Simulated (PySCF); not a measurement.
**C4H12Cl2Si2: NMR shifts at several levels of theory**

How much do the NMR shifts of C4H12Cl2Si2 (`C[Si](C)(C)[Si](C)(Cl)Cl`) depend on the level of theory, and what does each level cost?

Programs: PySCF 2.14.0, with density-fitted response routines of our own. Each step states its level of theory. These are calculated values for one molecule in the gas phase, unless marked as measured. Atoms count from 0, in the outputs and in this text.

**Experimental background.**

From U. Herzog, Habilitationsschrift, TU Bergakademie Freiberg, 2002/2003, for a solution: ²⁹Si shift of Si4 against TMS 34.3 ppm; ²⁹Si shift of Si1 against TMS -13.9 ppm.

The results are compared with them further down.

## Step 1: The starting structure

20 atoms, charge 0, multiplicity 1; geometry from: GFN2-xTB.

Bonds of the start (Å): C0–Si1 1.91, Si1–C2 1.91, Si1–C3 1.91, Si1–Si4 2.34, Si4–C5 1.91, Si4–Cl6 2.05, Si4–Cl7 2.05, C0–H8 1.09, C0–H9 1.09, C0–H10 1.09, C2–H11 1.09, C2–H12 1.09, C2–H13 1.09, C3–H14 1.09, C3–H15 1.09, C3–H16 1.09, C5–H17 1.09, C5–H18 1.09, C5–H19 1.09.

## Step 2: Geometry optimisation at PBE0-D3(BJ)/def2-SVP

The job: settings as JSON, then the geometry in Å.

```
{"job": {"xc": "PBE0", "basis": "def2-SVP", "d3": "d3bj", "grid": 1, "kind": "geom"}, "charge": 0, "multiplicity": 1}
C     -1.046660     1.840274     0.581312
Si    -0.706140     0.056285    -0.007749
C     -2.071383    -0.476868    -1.231995
C     -0.737772    -1.112464     1.503853
Si     1.409876    -0.048306    -1.012681
C      2.879739    -0.234458     0.190182
Cl     1.805551     1.625247    -2.125761
Cl     1.553926    -1.623646    -2.314688
H     -0.329366     2.152238     1.334659
H     -2.037685     1.936356     1.015139
H     -0.979960     2.545260    -0.241904
H     -2.122507     0.196446    -2.082776
H     -3.051770    -0.488040    -0.763771
H     -1.880875    -1.474234    -1.617558
H     -1.712328    -1.110465     1.983043
H     -0.007687    -0.817655     2.251535
H     -0.518358    -2.136428     1.216895
H      2.799836    -1.150475     0.767766
H      3.829944    -0.263078    -0.338978
H      2.918471     0.594689     0.890440
```

What it wrote:

```text
step   0  E = -1657.88657762  max force = 0.021024
step   1  E = -1657.89228189  max force = 0.005038
step   2  E = -1657.89261411  max force = 0.002933
step   3  E = -1657.89269210  max force = 0.000759
step   4  E = -1657.89272065  max force = 0.000381
step   5  E = -1657.89277792  max force = 0.001503
step   6  E = -1657.89285081  max force = 0.002343
step   7  E = -1657.89298514  max force = 0.002978
step   8  E = -1657.89306112  max force = 0.002624
step   9  E = -1657.89314431  max force = 0.001395
step  10  E = -1657.89320862  max force = 0.001122
step  11  E = -1657.89322491  max force = 0.001055
step  12  E = -1657.89322228  max force = 0.000657
step  13  E = -1657.89323149  max force = 0.000710
step  14  E = -1657.89325803  max force = 0.000867
step  15  E = -1657.89327844  max force = 0.000484
step  16  E = -1657.89329025  max force = 0.000349
optimisation converged
```

It took 5.9 min on 1 thread, shared host.

Along the way:

```tsv
step	energy from step 0 (eV)	largest force component (eV/Å)
0	0.0000	1.0811
1	-0.1552	0.2591
2	-0.1643	0.1508
3	-0.1664	0.0390
4	-0.1672	0.0196
5	-0.1687	0.0773
6	-0.1707	0.1205
7	-0.1744	0.1531
8	-0.1764	0.1349
9	-0.1787	0.0717
10	-0.1804	0.0577
11	-0.1809	0.0543
12	-0.1808	0.0338
13	-0.1811	0.0365
14	-0.1818	0.0446
15	-0.1823	0.0249
16	-0.1827	0.0179
```

Close pairs (by a distance rule), those that changed most:

```tsv
bond	before (Å)	after (Å)	change (Å)
Si4–C5	1.908	1.865	-0.044
Si4–Cl6	2.048	2.090	+0.042
Si4–Cl7	2.049	2.088	+0.039
Si1–C2	1.910	1.880	-0.030
Si1–C3	1.911	1.882	-0.029
C0–Si1	1.909	1.883	-0.026
C3–H14	1.086	1.102	+0.016
C0–H9	1.086	1.102	+0.016
```

The final coordinates are the input of the step that follows.

```tsv
at the end point	value
rotational constants (GHz, main isotopes)	1.095, 0.753, 0.653
dipole moment (D)	2.79
```

## Step 3: Nuclear shieldings: LDA/pcSseg-1

The job: settings as JSON, then the geometry in Å.

```
{"job": {"kind": "nmr", "xc": "LDA", "basis": "pcSseg-1", "pop": false}, "charge": 0, "multiplicity": 1}
C     -1.000484     1.619413     0.900243
Si    -0.739968    -0.023385     0.017548
C     -1.848171    -0.163577    -1.494468
C     -0.987515    -1.482629     1.180572
Si     1.445997    -0.057394    -0.810529
C      2.883005     0.104455     0.366981
Cl     1.569367     1.506243    -2.192268
Cl     1.698768    -1.841591    -1.865163
H     -0.358016     1.707073     1.790329
H     -2.047583     1.725718     1.227270
H     -0.766395     2.457893     0.225970
H     -1.652028     0.667320    -2.189584
H     -2.913448    -0.138904    -1.214156
H     -1.651145    -1.104742    -2.030579
H     -2.033452    -1.527845     1.525527
H     -0.341398    -1.409375     2.069076
H     -0.757174    -2.428533     0.666245
H      2.870280    -0.723728     1.092508
H      3.836463     0.074093    -0.181847
H      2.821929     1.058135     0.913443
```

Level: GIAO LDA/pcSseg-1 NMR shielding, non-relativistic, gas phase.

What it wrote:

```text
coarse grid: 18280 points
cycle   1  E = -1652.1141454604  dE =  2.907e-01  |g| = 9.020e-01  |ddm| = 4.038e+00
cycle   2  E = -1651.7863789648  dE =  3.278e-01  |g| = 1.402e+00  |ddm| = 2.089e+00
cycle   3  E = -1652.3184548983  dE = -5.321e-01  |g| = 1.046e-01  |ddm| = 1.432e+00
cycle   4  E = -1652.3216430007  dE = -3.188e-03  |g| = 4.295e-02  |ddm| = 2.329e-01
cycle   5  E = -1652.3221034454  dE = -4.604e-04  |g| = 1.138e-02  |ddm| = 6.459e-02
cycle   6  E = -1652.3221328065  dE = -2.936e-05  |g| = 4.773e-03  |ddm| = 2.039e-02
cycle   7  E = -1652.3221381672  dE = -5.361e-06  |g| = 8.072e-04  |ddm| = 6.550e-03
final grid: 156640 points
cycle   8  E = -1652.3461014747  dE = -3.796e-05  |g| = 4.384e-03  |ddm| = 2.936e-02
cycle   9  E = -1652.3460935489  dE =  7.926e-06  |g| = 7.081e-03  |ddm| = 9.501e-03
cycle  10  E = -1652.3461064063  dE = -1.286e-05  |g| = 3.943e-04  |ddm| = 6.284e-03
cycle  11  E = -1652.3461064464  dE = -4.011e-08  |g| = 1.308e-04  |ddm| = 8.614e-04
cycle  12  E = -1652.3461064502  dE = -3.833e-09  |g| = 4.606e-05  |ddm| = 2.268e-04
cycle  13  E = -1652.3461064507  dE = -4.907e-10  |g| = 1.361e-05  |ddm| = 6.450e-05
converged SCF energy = -1652.3461064507

GIAO shielding tensors (ppm)
atom      isotropic    diamagn.    paramagn.     s11        s22        s33       span
  0 C      184.580     255.244     -70.665    180.088    183.877    189.774      9.686
  1 Si     331.232     883.771    -552.539    307.792    341.593    344.310     36.518
  2 C      185.243     254.646     -69.403    182.405    183.399    189.924      7.519
  3 C      184.728     255.068     -70.340    180.149    184.165    189.869      9.720
  4 Si     248.630     879.842    -631.213    243.687    244.193    258.009     14.322
  5 C      171.283     255.865     -84.582    157.368    169.528    186.953     29.585
  6 Cl     829.271    1149.395    -320.124    683.238    870.070    934.504    251.266
  7 Cl     830.345    1149.323    -318.978    684.875    871.149    935.011    250.136
  8 H       30.851      31.771      -0.920     26.413     28.608     37.531     11.119
  9 H       30.636      30.014       0.622     26.104     27.740     38.064     11.959
 10 H       30.493      31.340      -0.847     25.491     29.506     36.483     10.992
 11 H       30.379      30.930      -0.551     25.327     29.434     36.377     11.049
 12 H       30.767      29.712       1.054     26.235     27.694     38.371     12.136
 13 H       30.434      30.849      -0.415     25.524     29.251     36.527     11.003
 14 H       30.629      29.940       0.689     26.091     27.774     38.022     11.931
 15 H       30.839      31.677      -0.838     26.363     28.599     37.555     11.191
 16 H       30.508      31.197      -0.688     25.564     29.332     36.629     11.065
 17 H       30.277      30.820      -0.544     26.194     28.227     36.410     10.215
 18 H       29.762      27.117       2.645     25.752     27.436     36.099     10.347
 19 H       30.284      30.852      -0.568     26.121     28.300     36.432     10.311
```

It took 39 s on 1 thread, shared host.

The references, computed at this level on geometries of the same kind, shield at (ppm): ¹H TMS 30.83, ¹³C TMS 180.7, ²⁹Si TMS 318.4, ³⁵Cl HCl 945. Their shielding less the atom's gives the shift. The references are single molecules in the gas phase. Atoms listed in one row are averaged.

```tsv
atoms	environment	σ (ppm)	δ (ppm)	measured
C5	methyl carbon bonded to Si	171.3	9.4	–
C0, C2, C3	methyl carbon bonded to Si	184.8	-4.1	–
H17, H18, H19	hydrogen on a methyl carbon bonded to Si	30.11	0.72	–
H8, H9, H10, H11, H12 and 4 more	hydrogen on a methyl carbon bonded to Si	30.62	0.21	–
Si4	silicon bonded to C, 2 Cl, Si	248.6	69.7	34.3
Si1	silicon bonded to 3 C, Si	331.2	-12.9	-13.9
Cl6, Cl7	chlorine bonded to Si	830	115	–
```

Measured values: solution; U. Herzog, Habilitationsschrift, TU Bergakademie Freiberg, 2002/2003, against TMS.

## Step 4: NMR shieldings: B3LYP/pcSseg-1

Settings changed since step 3:

```diff
@@ -1,2 +1,2 @@
-{"job": {"kind": "nmr", "xc": "LDA", "basis": "pcSseg-1", "pop": false}, "charge": 0, "multiplicity": 1}
+{"job": {"kind": "nmr", "xc": "B3LYP", "basis": "pcSseg-1", "pop": false}, "charge": 0, "multiplicity": 1}
 C     -1.000484     1.619413     0.900243
```

Level: GIAO B3LYP/pcSseg-1 NMR shielding, non-relativistic, gas phase.

What it wrote:

```text
coarse grid: 18280 points
cycle   1  E = -1659.0255309776  dE =  3.468e-01  |g| = 7.131e-01  |ddm| = 3.930e+00
cycle   2  E = -1658.9582346059  dE =  6.730e-02  |g| = 8.751e-01  |ddm| = 1.443e+00
cycle   3  E = -1659.1564292656  dE = -1.982e-01  |g| = 5.437e-02  |ddm| = 8.549e-01
cycle   4  E = -1659.1571592977  dE = -7.300e-04  |g| = 2.473e-02  |ddm| = 1.092e-01
cycle   5  E = -1659.1573250510  dE = -1.658e-04  |g| = 6.322e-03  |ddm| = 3.714e-02
cycle   6  E = -1659.1573355705  dE = -1.052e-05  |g| = 1.773e-03  |ddm| = 1.015e-02
cycle   7  E = -1659.1573361670  dE = -5.965e-07  |g| = 2.683e-04  |ddm| = 2.071e-03
final grid: 156640 points
cycle   8  E = -1659.1994193298  dE = -2.825e-05  |g| = 6.756e-03  |ddm| = 2.385e-02
cycle   9  E = -1659.1994117737  dE =  7.556e-06  |g| = 8.615e-03  |ddm| = 1.411e-02
cycle  10  E = -1659.1994310259  dE = -1.925e-05  |g| = 3.516e-04  |ddm| = 8.319e-03
cycle  11  E = -1659.1994310451  dE = -1.929e-08  |g| = 1.632e-04  |ddm| = 6.236e-04
cycle  12  E = -1659.1994310522  dE = -7.083e-09  |g| = 3.929e-05  |ddm| = 2.267e-04
cycle  13  E = -1659.1994310526  dE = -3.552e-10  |g| = 4.388e-06  |ddm| = 4.278e-05
converged SCF energy = -1659.1994310526

GIAO shielding tensors (ppm)
atom      isotropic    diamagn.    paramagn.     s11        s22        s33       span
  0 C      182.827     254.605     -71.778    179.204    182.807    186.469      7.265
  1 Si     350.174     882.803    -532.629    324.193    361.984    364.345     40.152
  2 C      183.503     254.034     -70.531    181.604    182.513    186.392      4.788
  3 C      182.934     254.413     -71.478    179.209    183.034    186.560      7.350
  4 Si     276.504     879.071    -602.567    267.788    270.034    291.691     23.904
  5 C      171.005     254.668     -83.663    159.151    169.905    183.960     24.809
  6 Cl     871.847    1150.209    -278.362    735.067    906.715    973.760    238.693
  7 Cl     872.767    1150.126    -277.359    736.621    907.511    974.168    237.547
  8 H       31.436      32.588      -1.152     27.205     29.271     37.830     10.625
  9 H       31.198      30.550       0.648     26.819     28.372     38.404     11.585
 10 H       31.071      32.068      -0.997     26.240     30.178     36.796     10.555
 11 H       30.961      31.611      -0.649     26.081     30.122     36.681     10.600
 12 H       31.324      30.215       1.110     26.931     28.321     38.721     11.790
 13 H       31.017      31.531      -0.513     26.282     29.943     36.827     10.545
 14 H       31.190      30.472       0.718     26.805     28.405     38.360     11.555
 15 H       31.423      32.488      -1.065     27.161     29.257     37.852     10.691
 16 H       31.086      31.910      -0.824     26.319     30.005     36.934     10.615
 17 H       30.899      31.518      -0.619     26.968     28.872     36.858      9.891
 18 H       30.373      27.415       2.958     26.427     28.150     36.543     10.116
 19 H       30.905      31.553      -0.648     26.894     28.943     36.876      9.982
```

It took 43 s on 1 thread, shared host.

In short: δ C5 8.2, C0 -3.9, Si4 61.4, Si1 -12.3, H17 0.66, H8 0.19 ppm (means over like atoms).

## Step 5: NMR shieldings: PBE0/STO-3G

Settings changed since step 4:

```diff
@@ -1,2 +1,2 @@
-{"job": {"kind": "nmr", "xc": "B3LYP", "basis": "pcSseg-1", "pop": false}, "charge": 0, "multiplicity": 1}
+{"job": {"kind": "nmr", "xc": "PBE0", "basis": "STO-3G", "pop": true}, "charge": 0, "multiplicity": 1}
 C     -1.000484     1.619413     0.900243
```

Level: GIAO PBE0/STO-3G NMR shielding, non-relativistic, gas phase.

What it wrote:

```text
coarse grid: 18280 points
cycle   1  E = -1639.9342612786  dE = -5.475e-01  |g| = 4.850e-01  |ddm| = 5.098e+00
cycle   2  E = -1639.9648245401  dE = -3.056e-02  |g| = 4.332e-01  |ddm| = 1.650e+00
cycle   3  E = -1640.0341238320  dE = -6.930e-02  |g| = 1.498e-02  |ddm| = 7.493e-01
cycle   4  E = -1640.0342263567  dE = -1.025e-04  |g| = 3.432e-03  |ddm| = 3.761e-02
cycle   5  E = -1640.0342300300  dE = -3.673e-06  |g| = 1.595e-03  |ddm| = 8.541e-03
final grid: 156640 points
cycle   6  E = -1639.9559411511  dE = -6.483e-06  |g| = 4.691e-03  |ddm| = 1.522e-02
cycle   7  E = -1639.9559426551  dE = -1.504e-06  |g| = 4.193e-03  |ddm| = 1.221e-02
cycle   8  E = -1639.9559482154  dE = -5.560e-06  |g| = 6.252e-05  |ddm| = 5.778e-03
cycle   9  E = -1639.9559482167  dE = -1.353e-09  |g| = 2.111e-05  |ddm| = 1.512e-04
cycle  10  E = -1639.9559482169  dE = -1.837e-10  |g| = 3.841e-06  |ddm| = 4.424e-05
converged SCF energy = -1639.9559482169

GIAO shielding tensors (ppm)
atom      isotropic    diamagn.    paramagn.     s11        s22        s33       span
  0 C      234.437     247.753     -13.316    230.794    235.220    237.298      6.504
  1 Si     528.484     873.390    -344.906    509.342    536.526    539.583     30.241
  2 C      234.853     247.037     -12.184    230.198    235.142    239.220      9.022
  3 C      234.513     247.594     -13.080    230.896    235.400    237.245      6.349
  4 Si     459.513     871.241    -411.728    431.132    467.562    479.846     48.714
  5 C      231.001     246.733     -15.732    229.058    231.011    232.933      3.875
  6 Cl    1144.250    1131.549      12.701   1060.436   1140.640   1231.674    171.238
  7 Cl    1144.870    1131.453      13.416   1060.201   1141.845   1232.564    172.362
  8 H       32.486      32.546      -0.060     26.920     29.885     40.655     13.735
  9 H       32.326      30.696       1.630     26.240     28.761     41.976     15.736
 10 H       32.246      31.925       0.320     25.868     30.982     39.887     14.018
 11 H       32.090      31.235       0.855     25.818     30.819     39.635     13.817
 12 H       32.354      30.200       2.154     26.179     28.656     42.227     16.049
 13 H       32.124      31.193       0.932     26.033     30.591     39.748     13.715
 14 H       32.325      30.620       1.705     26.230     28.810     41.935     15.705
 15 H       32.490      32.434       0.056     26.882     29.894     40.694     13.813
 16 H       32.255      31.759       0.496     25.968     30.788     40.010     14.042
 17 H       31.997      31.230       0.767     26.278     29.432     40.282     14.003
 18 H       31.559      28.504       3.055     25.545     28.707     40.424     14.879
 19 H       31.997      31.249       0.748     26.213     29.500     40.277     14.065
```

Wall time 8.9 s (1 thread, shared host).

Key values: δ C5 3.7, C0 0.1, Si4 58.1, Si1 -10.9, H17 0.75, H8 0.31 ppm (means over like atoms).

## Step 6: Nuclear shieldings: PBE0/6-31G

Settings changed since step 5:

```diff
@@ -1,2 +1,2 @@
-{"job": {"kind": "nmr", "xc": "PBE0", "basis": "STO-3G", "pop": true}, "charge": 0, "multiplicity": 1}
+{"job": {"kind": "nmr", "xc": "PBE0", "basis": "6-31G", "pop": true}, "charge": 0, "multiplicity": 1}
 C     -1.000484     1.619413     0.900243
```

Level: GIAO PBE0/6-31G NMR shielding, non-relativistic, gas phase.

What it wrote:

```text
coarse grid: 18280 points
cycle   1  E = -1658.2146855981  dE =  5.201e-01  |g| = 6.302e-01  |ddm| = 3.928e+00
cycle   2  E = -1658.1915593119  dE =  2.313e-02  |g| = 6.891e-01  |ddm| = 1.748e+00
cycle   3  E = -1658.3341218643  dE = -1.426e-01  |g| = 2.263e-02  |ddm| = 9.275e-01
cycle   4  E = -1658.3342792671  dE = -1.574e-04  |g| = 1.155e-02  |ddm| = 6.296e-02
cycle   5  E = -1658.3343179968  dE = -3.873e-05  |g| = 3.156e-03  |ddm| = 1.857e-02
cycle   6  E = -1658.3343209768  dE = -2.980e-06  |g| = 4.296e-04  |ddm| = 5.037e-03
final grid: 156640 points
cycle   7  E = -1658.2440294650  dE = -1.200e-05  |g| = 8.311e-03  |ddm| = 2.404e-02
cycle   8  E = -1658.2440241290  dE =  5.336e-06  |g| = 9.507e-03  |ddm| = 1.643e-02
cycle   9  E = -1658.2440482423  dE = -2.411e-05  |g| = 3.150e-04  |ddm| = 8.715e-03
cycle  10  E = -1658.2440482729  dE = -3.065e-08  |g| = 8.027e-05  |ddm| = 6.447e-04
cycle  11  E = -1658.2440482745  dE = -1.574e-09  |g| = 3.649e-05  |ddm| = 1.513e-04
cycle  12  E = -1658.2440482749  dE = -4.311e-10  |g| = 2.800e-06  |ddm| = 5.949e-05
converged SCF energy = -1658.2440482749

GIAO shielding tensors (ppm)
atom      isotropic    diamagn.    paramagn.     s11        s22        s33       span
  0 C      203.042     254.221     -51.180    200.816    202.200    206.108      5.292
  1 Si     447.946     879.756    -431.809    436.850    451.594    455.396     18.546
  2 C      203.552     254.174     -50.622    201.148    203.132    206.376      5.228
  3 C      203.164     254.099     -50.935    200.887    202.402    206.204      5.318
  4 Si     334.955     878.157    -543.202    327.419    332.566    344.880     17.461
  5 C      191.861     255.418     -63.557    179.898    190.355    205.330     25.431
  6 Cl     932.177    1149.221    -217.043    804.762    956.099   1035.671    230.909
  7 Cl     933.052    1149.162    -216.110    805.979    956.901   1036.276    230.297
  8 H       32.686      31.417       1.268     27.597     30.519     39.941     12.344
  9 H       32.436      30.677       1.759     27.225     29.331     40.752     13.526
 10 H       32.294      30.965       1.329     26.662     31.349     38.871     12.208
 11 H       32.165      30.690       1.475     26.427     31.305     38.762     12.336
 12 H       32.559      30.508       2.051     27.284     29.312     41.082     13.798
 13 H       32.220      30.682       1.538     26.642     31.088     38.931     12.289
 14 H       32.434      30.619       1.815     27.228     29.366     40.707     13.479
 15 H       32.677      31.341       1.336     27.539     30.525     39.967     12.428
 16 H       32.305      30.892       1.413     26.734     31.160     39.019     12.285
 17 H       32.165      30.892       1.273     27.192     30.220     39.083     11.891
 18 H       31.721      29.625       2.096     26.821     29.204     39.139     12.317
 19 H       32.165      30.901       1.264     27.115     30.294     39.086     11.971
```

It took 18 s on 1 thread, shared host.

This run: δ C5 7.7, C0 -3.7, Si4 109.8, Si1 -3.2, H17 0.59, H8 0.19 ppm (means over like atoms).

## Step 7: Nuclear shieldings: PBE0/6-31G*

Settings changed since step 6:

```diff
@@ -1,2 +1,2 @@
-{"job": {"kind": "nmr", "xc": "PBE0", "basis": "6-31G", "pop": true}, "charge": 0, "multiplicity": 1}
+{"job": {"kind": "nmr", "xc": "PBE0", "basis": "6-31G*", "pop": true}, "charge": 0, "multiplicity": 1}
 C     -1.000484     1.619413     0.900243
```

Level: GIAO PBE0/6-31G* NMR shielding, non-relativistic, gas phase.

What it wrote:

```text
coarse grid: 18280 points
cycle   1  E = -1658.3573360644  dE =  3.780e-01  |g| = 6.249e-01  |ddm| = 3.807e+00
cycle   2  E = -1658.3351642202  dE =  2.217e-02  |g| = 6.804e-01  |ddm| = 1.353e+00
cycle   3  E = -1658.4637396343  dE = -1.286e-01  |g| = 4.811e-02  |ddm| = 7.474e-01
cycle   4  E = -1658.4644287874  dE = -6.892e-04  |g| = 1.458e-02  |ddm| = 8.934e-02
cycle   5  E = -1658.4644870113  dE = -5.822e-05  |g| = 4.944e-03  |ddm| = 2.519e-02
cycle   6  E = -1658.4644944643  dE = -7.453e-06  |g| = 4.908e-04  |ddm| = 7.558e-03
final grid: 156640 points
cycle   7  E = -1658.3737855142  dE = -2.213e-05  |g| = 8.927e-03  |ddm| = 2.429e-02
cycle   8  E = -1658.3737798363  dE =  5.678e-06  |g| = 1.019e-02  |ddm| = 1.684e-02
cycle   9  E = -1658.3738070168  dE = -2.718e-05  |g| = 3.588e-04  |ddm| = 8.857e-03
cycle  10  E = -1658.3738070546  dE = -3.786e-08  |g| = 1.053e-04  |ddm| = 6.840e-04
cycle  11  E = -1658.3738070574  dE = -2.741e-09  |g| = 4.124e-05  |ddm| = 1.480e-04
cycle  12  E = -1658.3738070578  dE = -4.857e-10  |g| = 6.291e-06  |ddm| = 5.263e-05
converged SCF energy = -1658.3738070578

GIAO shielding tensors (ppm)
atom      isotropic    diamagn.    paramagn.     s11        s22        s33       span
  0 C      197.503     252.791     -55.288    195.078    197.500    199.931      4.853
  1 Si     426.008     882.028    -456.021    406.652    434.472    436.899     30.247
  2 C      197.905     252.652     -54.747    196.806    197.082    199.826      3.020
  3 C      197.608     252.652     -55.043    195.123    197.661    200.041      4.918
  4 Si     337.179     878.863    -541.684    330.343    333.735    347.459     17.116
  5 C      186.592     253.018     -66.426    175.996    185.500    198.278     22.282
  6 Cl     907.387    1149.164    -241.777    781.995    942.786    997.380    215.385
  7 Cl     908.341    1149.077    -240.736    783.522    943.631    997.871    214.349
  8 H       32.037      31.495       0.542     27.625     30.012     38.473     10.848
  9 H       31.847      30.266       1.581     27.291     29.085     39.167     11.876
 10 H       31.693      31.074       0.619     26.780     30.818     37.481     10.701
 11 H       31.572      30.733       0.840     26.590     30.781     37.347     10.756
 12 H       31.956      30.036       1.920     27.349     29.039     39.482     12.133
 13 H       31.619      30.691       0.928     26.776     30.591     37.489     10.714
 14 H       31.844      30.200       1.644     27.292     29.116     39.124     11.832
 15 H       32.025      31.406       0.619     27.567     30.014     38.495     10.928
 16 H       31.703      30.956       0.747     26.843     30.653     37.612     10.769
 17 H       31.619      30.546       1.073     27.501     29.860     37.494      9.993
 18 H       31.163      28.096       3.067     26.988     28.973     37.527     10.539
 19 H       31.623      30.564       1.059     27.432     29.929     37.509     10.076
```

Run time: 26 s. Hardware: 1 thread, shared host.

This run: δ C5 7.5, C0 -3.5, Si4 80.9, Si1 -7.9, H17 0.49, H8 0.15 ppm (means over like atoms).

(Part 1 of 2 ends here.)
